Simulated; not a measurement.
**Zr: response to strain**

Zr is deformed so: equal xy, yz and zx engineering shear strains of +1 %. What stress and forces result, by LAPW, PAW and all-electron datasets made for the crystal?

Method: DFT PBE, scalar-relativistic.

**1. The structure to begin with**

It takes space group P6_3/mmc (No. 194, hexagonal). The conventional cell has a = 3.232 Å, b = 3.232 Å, c = 5.147 Å, α = 90.00°, β = 90.00°, γ = 120.00°. Zr (site symmetry -6m2) is surrounded by 12 Zr at 3.18 to 3.23 Å.

As a file:

```xyz
2
Lattice="3.2320 0.0000 0.0000 -1.6160 2.7990 0.0000 0.0000 0.0000 5.1470" Properties=species:S:1:pos:R:3 pbc="T T T"
Zr    0.0000    1.8660    1.2867
Zr    1.6160    0.9330    3.8602
```

Atoms are numbered in the order of the input: Zr1, Zr2.

**2. The deformed structure**

Space group P6_3/mmc before, P-1 after.

**3. All-electron LAPW**

The input, input.yaml:

```yaml
crystal:
  lattice:
    - [3.2319982225, 0.0161599911, 0.0161599911]
    - [-1.6020041484, 2.79091257, 0.0059149673]
    - [0.025735, 0.025735, 5.147]
  atoms:
    - { symbol: Zr, position: [0.3333333333, 0.6666666667, 0.25] }
    - { symbol: Zr, position: [0.6666666667, 0.3333333333, 0.75] }
kpoints:
  mp_grid: { grid: [13, 13, 7] }
  band_path:
    path:
      - [0.0, 0.0, 0.0]
      - [0.0, -0.5, 0.0]
      - [0.0, 0.0, 0.5]
      - [0.0, 0.0, 0.0]
      - [-0.5, 0.0, 0.0]
      - [-0.5, 0.5, -0.5]
      - [0.0, 0.0, 0.0]
      - [-0.5, 0.0, -0.5]
      - [-0.5, 0.5, 0.0]
    npoints: 5
scf:
  occupations: { method: fermi_dirac, width: 0.08 }
hamiltonian:
  xc: pbe
  pseudopotentials: { kind: all_electron, lapw: { basis_error: 0.001 } }
output:
  forces: true
  stress: true
  eigenvalues: true
```

The run is started by

```bash
dft run input.yaml --threads 1 --pin off --max-ram 3072MiB --backend cpu --events-out ev --progress --plain --runs-dir out
```

The program printed, cut to the lines that bear on the results:

```text
LAPW: plane waves up to 6.786 Å⁻¹, error target 1.0e-3 eV per atom; small_component_spin mean_spin; Zr in spheres of 1.581 Å, 22 of its electrons in bands, Dirac shells []
[...]
Pseudopotentials: kind: all_electron
Pseudopotential: Zr, LAPW, valence charge 22, Koelling and Harmon's equation, gaussian nucleus
Functional definition: PBE
[...]
Crystal: 2 atoms, lattice volume = 46.558 Å³
Basis set: ecut = 175.45581367137336 eV, 251 PW (Γ), exchange–correlation at level 2
Bands: 27, of which v1, the nominal top of the filled ones, is band 22 counted from 1 (21 counted from 0)
Symmetry: 2 space group operations
Space group: P-1 (ITA 2), of the structure as read, at distance tolerance 3.6e-5 Å
k-points: 592 of 1183
[...]
SCF iter   1: F=—  HF=-195854.412004 eV  |F-HF|=—  |Δ(HF+E_count)|=         —  Δρ=1.90e-2  dr2=1.57e-1  ethr=3.55e-4  ⟨swp⟩=2.7  Hψ=106279  notcnv=0
[...]
the basis was enlarged: its passes take 570.7 KiB over the memory plan, 1 of 1 planned eigensolver slots
[...]
SCF iter   8: F=-195854.242437 eV  HF=-195854.242437 eV  |F-HF|=6.72e-9  |Δ(HF+E_count)|=   2.49e-8  Δρ=8.32e-6  dr2=3.59e-8  ethr=7.71e-10  ⟨swp⟩=2.1  Hψ=49930  notcnv=0
[...]
NSCF: frozen V_eff on 41 k-points
SCF converged after 8 iterations
Free energy (F): -195854.242437 eV
[...]
E sigma→0 (E₀):  -195854.220022 eV
Entropy (-TS):   -0.044830 eV (-22.415 meV/atom)
Fermi energy:    15.763841 eV
[...]
--- Forces (eV/Å), atoms counted from 1 ---
  atom   1  Zr    -0.01922872     0.00045745     0.00133341
  atom   2  Zr     0.01922872    -0.00045745    -0.00133341
[...]
--- Stress (GPa, compression-positive) ---
        0.286143      -0.454320      -0.239370
       -0.454320       0.296601      -0.238846
       -0.239370      -0.238846       0.956950
  P = ⅓ Tr σ = 0.5132 GPa (5.132 kbar)
--- Band table (eV; the first three rows and the last of 592) ---
[...]
```

Run time: 1.9 min. Hardware: 1 thread of Arm Neoverse V2, shared host; peak memory 1.2 GiB.

Read from it: pressure 0.51 GPa; no gap; largest force 0.019 eV/Å.

**4. PAW with frozen cores**

The input, input.yaml:

```yaml
crystal:
  lattice:
    - [3.2319982225, 0.0161599911, 0.0161599911]
    - [-1.6020041484, 2.79091257, 0.0059149673]
    - [0.025735, 0.025735, 5.147]
  atoms:
    - { symbol: Zr, position: [0.3333333333, 0.6666666667, 0.25] }
    - { symbol: Zr, position: [0.6666666667, 0.3333333333, 0.75] }
kpoints:
  mp_grid: { grid: [13, 13, 7] }
scf:
  occupations: { method: fermi_dirac, width: 0.08 }
hamiltonian:
  xc: pbe
  pseudopotentials: { kind: paw }
output:
  forces: true
  stress: true
  eigenvalues: true
  efg: { contact_densities: true }
```

The run is started by

```bash
dft run input.yaml --threads 1 --pin off --max-ram 3072MiB --backend cpu --events-out ev --progress --plain --runs-dir out
```

The program printed, cut to the lines that bear on the results:

```text
Zr: output.efg is read without spin–orbit coupling, which moves field gradients at and beside such atoms by some per cent and up to a factor of two; PAW files take it under magnetization.noncollinear and magnetization.spin_orbit
[...]
Pseudopotentials: kind: paw
Pseudopotential: Zr, paw, valence charge 12, recommended cutoff 420 eV (normal)
Functional definition: PBE
[...]
Crystal: 2 atoms, lattice volume = 46.558 Å³
Basis set: ecut = 420 eV, 935 PW (Γ), exchange–correlation on 48×48×72 points (8 copies of the dense FFT grid, shifted against one another)
Bands: 16, of which v1, the nominal top of the filled ones, is band 12 counted from 1 (11 counted from 0)
Symmetry: 2 space group operations
Space group: P-1 (ITA 2), of the structure as read, at distance tolerance 3.6e-5 Å
k-points: 592 of 1183
[...]
  atom   1  Zr    -0.01920661     0.00045888     0.00133523
  atom   2  Zr     0.01920661    -0.00045888    -0.00133523
[...]
--- Stress (GPa, compression-positive) ---
        0.263050      -0.453837      -0.239015
       -0.453837       0.273480      -0.238487
       -0.239015      -0.238487       0.936104
  P = ⅓ Tr σ = 0.4909 GPa (4.909 kbar)
--- PAW observables at the nuclei: V_zz in 10²¹ V/m², potentials from the cell's mean, atoms counted from 1 ---
  atom   1  Zr V_zz =    +4.256975   η = 0.0672   by run symmetry: allowed
            electrostatic potential = -5928.251564 V   contact ρ = 490537.679747 e/Å³
  atom   2  Zr V_zz =    +4.256975   η = 0.0672   by run symmetry: allowed
            electrostatic potential = -5928.251564 V   contact ρ = 490537.679747 e/Å³
--- Band table (eV; the first three rows and the last of 592) ---
  k-point 0: bands = ["-34.8127", "-34.6575", "-13.3422", "-12.4805", "-12.4689", "-12.3427", "-12.3293", "-12.3270", "8.3593", "10.9786", "14.7863", "14.9522", "15.0178", "15.1833", "15.4859", "15.6368"]
[...]
```

Run time: 19 s. Hardware: 1 thread of Arm Neoverse V2, shared host; peak memory 0.63 GiB.

Read from it: pressure 0.49 GPa; no gap; largest force 0.019 eV/Å; Vzz Zr1 4.26 (η = 0.07) (10²¹ V/m²).

**5. All-electron PAW on datasets made for the crystal**

Changes to input.yaml since step 4:

```diff
@@ -14,3 +14,3 @@
   xc: pbe
-  pseudopotentials: { kind: paw }
+  pseudopotentials: { kind: all_electron, datasets: crystal }
 output:
```

The run is started by

```bash
dft run input.yaml --threads 1 --pin off --max-ram 3072MiB --backend cpu --events-out ev --progress --plain --runs-dir out
```

The program printed, cut to the lines that bear on the results:

```text
[...]
band count auto-derived: 21 (N_el = 24.0; filled up to band 12; 16 by the electrons, moments and atoms)
Zr: output.efg is read without spin–orbit coupling, which moves field gradients at and beside such atoms by some per cent and up to a factor of two; PAW files take it under magnetization.noncollinear and magnetization.spin_orbit
[...]
Pseudopotentials: kind: all_electron
Pseudopotential: Zr, paw, valence charge 12, recommended cutoff 240 eV (normal), Koelling and Harmon's equation, gaussian nucleus
Functional definition: PBE
[...]
Crystal: 2 atoms, lattice volume = 46.558 Å³
Basis set: ecut = 240 eV, 391 PW (Γ), exchange–correlation on 36×36×54 points (8 copies of the dense FFT grid, shifted against one another)
Bands: 21, of which v1, the nominal top of the filled ones, is band 12 counted from 1 (11 counted from 0)
Symmetry: 2 space group operations
[...]
  atom   1  Zr    -0.01922813     0.00045917     0.00133726
  atom   2  Zr     0.01922813    -0.00045917    -0.00133726
[...]
--- Stress (GPa, compression-positive) ---
        0.285765      -0.454272      -0.239416
       -0.454272       0.296201      -0.238890
       -0.239416      -0.238890       0.956468
  P = ⅓ Tr σ = 0.5128 GPa (5.128 kbar)
--- PAW observables at the nuclei: V_zz in 10²¹ V/m², potentials from the cell's mean, atoms counted from 1 ---
  atom   1  Zr V_zz =    +4.242735   η = 0.0664   by run symmetry: allowed
            electrostatic potential = -5928.240766 V   contact ρ = 490604.469780 e/Å³
  atom   2  Zr V_zz =    +4.242735   η = 0.0664   by run symmetry: allowed
            electrostatic potential = -5928.240766 V   contact ρ = 490604.469780 e/Å³
--- Band table (eV; the first three rows and the last of 592) ---
  k-point 0: bands = ["-33.0463", "-32.8911", "-11.5756", "-10.7147", "-10.7031", "-10.5767", "-10.5629", "-10.5612", "10.1259", "12.7459", "16.5529", "16.7188", "16.7848", "16.9493", "17.2524", "17.4034", "17.8944", "17.9352", "20.1802"]
[...]
```

Wall time 59 s (1 thread of Arm Neoverse V2, shared host); peak memory 1.2 GiB.

In short: pressure 0.51 GPa; no gap; largest force 0.019 eV/Å; Vzz Zr1 4.24 (η = 0.07) (10²¹ V/m²).

**6. Stress and forces compared**

Stress (GPa, compression positive):

| method | xx | yy | zz | yz | xz | xy |
| --- | --- | --- | --- | --- | --- | --- |
| LAPW | 0.29 | 0.30 | 0.96 | -0.24 | -0.24 | -0.45 |
| PAW | 0.26 | 0.27 | 0.94 | -0.24 | -0.24 | -0.45 |
| crystal datasets | 0.29 | 0.30 | 0.96 | -0.24 | -0.24 | -0.45 |

Forces (eV/Å):

| atom | LAPW x | LAPW y | LAPW z | PAW x | PAW y | PAW z | crystal datasets x | crystal datasets y | crystal datasets z |
| --- | --- | --- | --- | --- | --- | --- | --- | --- | --- |
| Zr1 | -0.019 | 0.000 | 0.001 | -0.019 | 0.000 | 0.001 | -0.019 | 0.000 | 0.001 |
| Zr2 | 0.019 | 0.000 | -0.001 | 0.019 | 0.000 | -0.001 | 0.019 | 0.000 | -0.001 |

```
          method  pressure (GPa)  largest force (eV/Å)  Vzz Zr1 (10²¹ V/m²)  SCF cycles, all passes
            LAPW            0.51                 0.019                    –                       8
             PAW            0.49                 0.019                 4.26                       6
crystal datasets            0.51                 0.019                 4.24                       7
```

**7. Summary of results**

```
                                 quantity                                           value
                                 pressure  LAPW 0.51, PAW 0.49, crystal datasets 0.51 GPa
largest shear or deviatoric stress (LAPW)                                        0.45 GPa
```

The largest part of the stress beyond the pressure is 0.45 GPa in size, in the xy component; the atoms are carried along and not relaxed. No run of the undeformed cell stands beside it, so the pressure holds what the given cell had before the change. PAW: stress within 0.02 GPa of LAPW. Crystal datasets: stress within 0.01 GPa of LAPW.
